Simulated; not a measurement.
# Sb6O13: single points about a listed cell

How do energy, forces, pressure and gap of Sb6O13 change under swapped elements? Each case is one self-consistent run.

Computed with an electronic-structure code (DFT PBE, scalar-relativistic, plane waves, PAW, unless a step's input says otherwise).

**1. The system as given**

Symmetry: Imm2, No. 44, orthorhombic system. Conventional cell: a = 7.234 Å, b = 7.250 Å, c = 10.407 Å, α = 90.00°, β = 90.00°, γ = 90.00°. Sb (site symmetry m) has 6 O at 1.92 to 1.98 Å as nearest neighbours. Around Sb (site symmetry m) lie 6 O at 1.93 to 2.02 Å. Around Sb (site symmetry m) lie 1 O at 1.94 Å. O (site symmetry mm2) is surrounded by 2 Sb at 1.98 Å. Around O (site symmetry mm2) lie 2 Sb at 1.94 Å. O (site symmetry 1) has 2 Sb at 1.96 to 2.00 Å as nearest neighbours. Around O (site symmetry mm2) lie 2 Sb at 1.92 Å. O (site symmetry mm2) has 2 Sb at 1.93 Å as nearest neighbours. Only part of the 10 independent sites is listed.

Coordinates:

```
CELL_PARAMETERS angstrom
-3.61691 3.62484 5.20353
3.61691 -3.62484 5.20353
3.61691 3.62484 -5.20353
ATOMIC_POSITIONS crystal
Sb 0.24768 0.00034 0.24734
Sb 0.75301 0.00034 0.75266
Sb 0.25428 0.00442 0.75014
Sb 0.25428 0.50414 0.24986
Sb 0.74264 0.47836 0.73572
Sb 0.74264 0.00693 0.26428
O 0.57342 0.07342 0.50000
O 0.18671 0.68671 0.50000
O 0.16465 0.06962 0.48704
O 0.58258 0.67762 0.51296
O 0.58258 0.06962 0.90497
O 0.16465 0.67762 0.09503
O 0.93442 0.93442 0.00000
O 0.32044 0.32044 0.00000
O 0.34666 0.94412 0.02083
O 0.92329 0.32583 0.97917
O 0.92329 0.94412 0.59746
O 0.34666 0.32583 0.40254
O 0.83109 0.33109 0.50000
```

The structure comes from the Materials Project (structure only).

**2. One element swapped, cell strained: Sb → P, first probe**

The change: P takes all sites of Sb, and lengths are scaled by 0.932 as a first guess of the size; strain xx, yy, zz, yz, xz, xy = +0.4, -3.3, +4.6, +0.0, +0.0, +0.0 %; atoms moved by 0.10 Å root mean square, at most 0.18 Å.

The input, input.yaml:

```yaml
crystal:
  lattice:
    - [-3.3835625978, 3.267853931, 5.0703702312]
    - [3.3835625978, -3.267853931, 5.0703702312]
    - [3.3835625978, 3.267853931, -5.0703702312]
  atoms:
    - { symbol: P, position: [0.2485832512, -0.0003431948, 0.248926446] }
    - { symbol: P, position: [0.7507303591, -0.0003431948, 0.751073554] }
    - { symbol: P, position: [0.2616107463, 0.0337229816, 0.7721122353] }
    - { symbol: P, position: [0.2616107463, 0.4894985109, 0.2278877647] }
    - { symbol: P, position: [0.7457148581, 0.4903960584, 0.7446812002] }
    - { symbol: P, position: [0.7457148581, 0.0010336579, 0.2553187998] }
    - { symbol: O, position: [0.5882629691, 0.0882629691, 0.5] }
    - { symbol: O, position: [0.1725575407, 0.6725575407, 0.5] }
    - { symbol: O, position: [0.1717342871, 0.0682101796, 0.4920236314] }
    - { symbol: O, position: [0.5761865483, 0.6797106557, 0.5079763686] }
    - { symbol: O, position: [0.5761865483, 0.0682101796, 0.8964758925] }
    - { symbol: O, position: [0.1717342871, 0.6797106557, 0.1035241075] }
    - { symbol: O, position: [0.946657291, 0.946657291, 0.0] }
    - { symbol: O, position: [0.313465637, 0.313465637, 0.0] }
    - { symbol: O, position: [0.3448403854, 0.9328280225, 0.0235079169] }
    - { symbol: O, position: [0.9093201057, 0.3213324685, 0.9764920831] }
    - { symbol: O, position: [0.9093201057, 0.9328280225, 0.5879876371] }
    - { symbol: O, position: [0.3448403854, 0.3213324685, 0.4120123629] }
    - { symbol: O, position: [0.8359310902, 0.3359310902, 0.5] }
basis:
  ecutwfc: 420
kpoints:
  mp_grid: { grid: [4, 4, 4] }
hamiltonian:
  xc: pbe
scf:
  occupations: { method: gaussian, width: 0.1 }
output:
  forces: true
  stress: true
  eigenvalues: true
```

Launch:

```
$ dft run input.yaml --threads 4 --pin off --max-ram 7168MiB --backend cpu --events-out ev --progress --plain --runs-dir out
```

Standard output, cut to the lines that bear on the results:

```text
[...]
SCF converged after 10 iterations
Free energy (F): -11897.872420 eV
[...]
E sigma→0 (E₀):  -11897.870205 eV
Entropy (-TS):   -0.004431 eV (-0.233 meV/atom)
Fermi energy:    5.990423 eV
[...]
--- Forces (eV/Å), atoms counted from 1 ---
  atom   1  P      0.00000000     0.43957836     1.34355446
  atom   2  P      0.00000000    -0.43957836     1.34355446
  atom   3  P     -4.91661450     0.00000000    -1.41497619
  atom   4  P      4.91661450     0.00000000    -1.41497619
  atom   5  P     -4.33266620     0.00000000     0.36078955
  atom   6  P      4.33266620    -0.00000000     0.36078955
  atom   7  O      0.00000000     0.00000000    -4.30818068
  atom   8  O      0.00000000     0.00000000     2.05878418
[...]
--- Stress (GPa, compression-positive) ---
      -26.528876       0.000000       0.000000
        0.000000     -17.949267       0.000000
        0.000000       0.000000     -33.255702
  P = ⅓ Tr σ = -25.9113 GPa (-259.113 kbar)
--- Band table (eV; the first three rows and the last of 18) ---
[...]
```

It took 7.9 s on 4 threads of Arm Neoverse V1, shared host; peak memory 0.7 GiB.

**3. Substitution of an element, cell strained: Sb → P**

The input, input.yaml:

```yaml
crystal:
  lattice:
    - [-3.3835625978, 3.267853931, 5.0703702312]
    - [3.3835625978, -3.267853931, 5.0703702312]
    - [3.3835625978, 3.267853931, -5.0703702312]
  atoms:
    - { symbol: P, position: [0.2485832512, -0.0003431948, 0.248926446] }
    - { symbol: P, position: [0.7507303591, -0.0003431948, 0.751073554] }
    - { symbol: P, position: [0.2616107463, 0.0337229816, 0.7721122353] }
    - { symbol: P, position: [0.2616107463, 0.4894985109, 0.2278877647] }
    - { symbol: P, position: [0.7457148581, 0.4903960584, 0.7446812002] }
    - { symbol: P, position: [0.7457148581, 0.0010336579, 0.2553187998] }
    - { symbol: O, position: [0.5882629691, 0.0882629691, 0.5], spin: 1.0 }
    - { symbol: O, position: [0.1725575407, 0.6725575407, 0.5], spin: 1.0 }
    - { symbol: O, position: [0.1717342871, 0.0682101796, 0.4920236314], spin: 1.0 }
    - { symbol: O, position: [0.5761865483, 0.6797106557, 0.5079763686], spin: 1.0 }
    - { symbol: O, position: [0.5761865483, 0.0682101796, 0.8964758925], spin: 1.0 }
    - { symbol: O, position: [0.1717342871, 0.6797106557, 0.1035241075], spin: 1.0 }
    - { symbol: O, position: [0.946657291, 0.946657291, 0.0], spin: 1.0 }
    - { symbol: O, position: [0.313465637, 0.313465637, 0.0], spin: 1.0 }
    - { symbol: O, position: [0.3448403854, 0.9328280225, 0.0235079169], spin: 1.0 }
    - { symbol: O, position: [0.9093201057, 0.3213324685, 0.9764920831], spin: 1.0 }
    - { symbol: O, position: [0.9093201057, 0.9328280225, 0.5879876371], spin: 1.0 }
    - { symbol: O, position: [0.3448403854, 0.3213324685, 0.4120123629], spin: 1.0 }
    - { symbol: O, position: [0.8359310902, 0.3359310902, 0.5], spin: 1.0 }
basis:
  ecutwfc: 420
kpoints:
  mp_grid: { grid: [4, 4, 4] }
hamiltonian:
  xc: pbe
scf:
  occupations: { method: gaussian, width: 0.1 }
  lower_state_search: "off"
output:
  forces: true
  stress: true
  eigenvalues: true
  populations: true
magnetization:
  spin_polarized: true
```

Launch:

```
$ dft run input.yaml --threads 4 --pin off --max-ram 7168MiB --backend cpu --events-out ev --progress --plain --runs-dir out
```

Standard output, cut to the lines that bear on the results:

```text
Warning: RAYON_NUM_THREADS=4 ignored (pool sized by the plan → 4); use --threads N
[...]
Pseudopotentials: kind: paw
Pseudopotential: P, paw, valence charge 5, recommended cutoff 420 eV (normal), P.paw
Pseudopotential: O, paw, valence charge 6, recommended cutoff 420 eV (normal), O.paw
Functional definition: PBE
[...]
Crystal: 19 atoms, lattice volume = 224.252 Å³
Basis set: ecut = 420 eV, 4413 PW (Γ), exchange–correlation on 96×96×96 points (8 copies of the dense FFT grid, shifted against one another)
Bands: 80, of which v1, the nominal top of the filled ones, is band 54 counted from 1 (53 counted from 0)
Symmetry: 4 space group operations
Space group: Imm2 (ITA 44), of the structure as read, at distance tolerance 6.1e-5 Å
Magnetic group: BNS 44.229 (UNI 327), of the structure as read, at distance tolerance 6.1e-5 Å
k-points: 18 of 64 (time reversal used)
[...]
Starting moments: Σ|m| = 13 μB on 13 of 19 sites
[...]
WARN: the starting moments were not kept: the SCF closed with an absolute magnetisation of 6.0e-5 μB, where they sum to 13 μB in size (13 sites). That is at most 0.1 of that sum. Measured as dr2_m measures the in/out step, that magnetisation stands 2.7e-9 eV from none, at or under the [...]
  atom   7  O      0.00000000     0.00000000    -4.30825655
  atom   8  O      0.00000000     0.00000000     2.05880844
[...]
--- Stress (GPa, compression-positive) ---
      -26.529171       0.000000       0.000000
        0.000000     -17.949271       0.000000
        0.000000       0.000000     -33.255823
  P = ⅓ Tr σ = -25.9114 GPa (-259.114 kbar)
--- Band table (eV; the first three rows and the last of 36) ---
[...]
--- Löwdin populations: 19 sites ---
  site symbol       q [e]    m [muB]
     0      P      3.1503    -0.0000
     1      P      3.1503    -0.0000
     2      P      3.2011    -0.0000
     3      P      3.2011    -0.0000
     4      P      3.8675     0.0000
     5      P      3.8675     0.0000
     6      O      6.5820     0.0000
     7      O      6.5987     0.0000
     8      O      6.6574     0.0000
     9      O      6.6574     0.0000
    10      O      6.6574     0.0000
    11      O      6.6574     0.0000
    12      O      6.6750    -0.0000
    13      O      6.6465     0.0000
    14      O      6.6187     0.0000
    15      O      6.6187     0.0000
    16      O      6.6187     0.0000
    17      O      6.6187     0.0000
    18      O      6.5445    -0.0000
  spilling = 0.013067 (of n_electrons = 108.000000)
```

Run time: 44 s. Hardware: 4 threads of Arm Neoverse V1, shared host; peak memory 0.92 GiB.

Site by site:

| atom | Löwdin electrons |
| --- | --- |
| P1 | 3.15 |
| P2 | 3.15 |
| P3 | 3.20 |
| P4 | 3.20 |
| P5 | 3.87 |
| P6 | 3.87 |
| O7 | 6.58 |
| O8 | 6.60 |
| O9 | 6.66 |
| O10 | 6.66 |
| O11 | 6.66 |
| O12 | 6.66 |
| O13 | 6.67 |
| O14 | 6.65 |
| O15 | 6.62 |
| O16 | 6.62 |
| O17 | 6.62 |
| O18 | 6.62 |
| O19 | 6.54 |

The Löwdin counts miss 1.41 of the 108 electrons, which the atomic orbitals do not span, so they are no charges.

**4. Substitution of an element, cell strained: Sb → P**

The input, input.yaml:

```yaml
crystal:
  lattice:
    - [-3.3835625978, 3.267853931, 5.0703702312]
    - [3.3835625978, -3.267853931, 5.0703702312]
    - [3.3835625978, 3.267853931, -5.0703702312]
  atoms:
    - { symbol: P, position: [0.2485832512, -0.0003431948, 0.248926446] }
    - { symbol: P, position: [0.7507303591, -0.0003431948, 0.751073554] }
    - { symbol: P, position: [0.2616107463, 0.0337229816, 0.7721122353] }
    - { symbol: P, position: [0.2616107463, 0.4894985109, 0.2278877647] }
    - { symbol: P, position: [0.7457148581, 0.4903960584, 0.7446812002] }
    - { symbol: P, position: [0.7457148581, 0.0010336579, 0.2553187998] }
    - { symbol: O, position: [0.5882629691, 0.0882629691, 0.5] }
    - { symbol: O, position: [0.1725575407, 0.6725575407, 0.5] }
    - { symbol: O, position: [0.1717342871, 0.0682101796, 0.4920236314] }
    - { symbol: O, position: [0.5761865483, 0.6797106557, 0.5079763686] }
    - { symbol: O, position: [0.5761865483, 0.0682101796, 0.8964758925] }
    - { symbol: O, position: [0.1717342871, 0.6797106557, 0.1035241075] }
    - { symbol: O, position: [0.946657291, 0.946657291, 0.0] }
    - { symbol: O, position: [0.313465637, 0.313465637, 0.0] }
    - { symbol: O, position: [0.3448403854, 0.9328280225, 0.0235079169] }
    - { symbol: O, position: [0.9093201057, 0.3213324685, 0.9764920831] }
    - { symbol: O, position: [0.9093201057, 0.9328280225, 0.5879876371] }
    - { symbol: O, position: [0.3448403854, 0.3213324685, 0.4120123629] }
    - { symbol: O, position: [0.8359310902, 0.3359310902, 0.5] }
basis:
  ecutwfc: 420
kpoints:
  mp_grid: { grid: [8, 8, 8] }
hamiltonian:
  xc: pbe
scf:
  occupations: { method: gaussian, width: 0.1 }
output:
  forces: true
  stress: true
  eigenvalues: true
```

Launch:

```
$ dft run input.yaml --threads 4 --pin off --max-ram 7168MiB --backend cpu --events-out ev --progress --plain --runs-dir out
```

Standard output, cut to the lines that bear on the results:

```text
Warning: RAYON_NUM_THREADS=4 ignored (pool sized by the plan → 4); use --threads N
[...]
[... 4 set-up lines as earlier in the session ...]
[...]
Crystal: 19 atoms, lattice volume = 224.252 Å³
Basis set: ecut = 420 eV, 4413 PW (Γ), exchange–correlation on 96×96×96 points (8 copies of the dense FFT grid, shifted against one another)
Bands: 73, of which v1, the nominal top of the filled ones, is band 54 counted from 1 (53 counted from 0)
[... 2 set-up lines as earlier in the session ...]
k-points: 95 of 512 (time reversal used)
[...]
SCF converged after 10 iterations
Free energy (F): -11897.872381 eV
[...]
E sigma→0 (E₀):  -11897.868042 eV
Entropy (-TS):   -0.008678 eV (-0.457 meV/atom)
Fermi energy:    5.924621 eV
[...]
--- Forces (eV/Å), atoms counted from 1 ---
  atom   1  P      0.00000000     0.43690246     1.33955065
  atom   2  P      0.00000000    -0.43690246     1.33955065
  atom   3  P     -4.87479694     0.00000000    -1.39295969
  atom   4  P      4.87479694     0.00000000    -1.39295969
  atom   5  P     -4.33290268     0.00000000     0.36283732
  atom   6  P      4.33290268    -0.00000000     0.36283732
  atom   7  O      0.00000000     0.00000000    -4.30655119
  atom   8  O      0.00000000     0.00000000     2.05397568
[...]
--- Stress (GPa, compression-positive) ---
      -26.359104       0.000000       0.000000
        0.000000     -17.887128       0.000000
        0.000000       0.000000     -33.179536
  P = ⅓ Tr σ = -25.8086 GPa (-258.086 kbar)
--- Band table (eV; the first three rows and the last of 95) ---
[...]
```

Wall time 48 s (4 threads of Arm Neoverse V1, shared host); peak memory 1.3 GiB.

**5. Summary of results**

| step | case | energy (meV/atom) | pressure (GPa) | largest force (eV/Å) | gap on the mesh (eV) |
| --- | --- | --- | --- | --- | --- |
|  | listed cell, run earlier | 0 | 6.6 | 0.46 | 1.99 |
| 3 | substitution of an element, cell strained: Sb → P | n/a | -25.9 | 5.12 | 0.00 |
| 4 | substitution of an element, cell strained: Sb → P | n/a | -25.8 | 5.07 | 0.00 |

Energies are counted from the listed cell, with the smearing taken to zero. Other atoms or functionals have another zero of energy (n/a). A gap of 0.00 means none on the mesh at this level.

The listed cell carries 6.6 GPa and forces up to 0.46 eV/Å at this level, so it is not this functional's equilibrium. A spin-polarised run here lost its starting moments, which speaks against magnetism, though one start doesn't rule it out.

The gaps are Kohn-Sham values of a semilocal functional, not quasiparticle or optical gaps. Such gaps usually fall short of the measured ones; spin-orbit coupling, left out here, narrows gaps with Sb, so the two errors partly cancel.
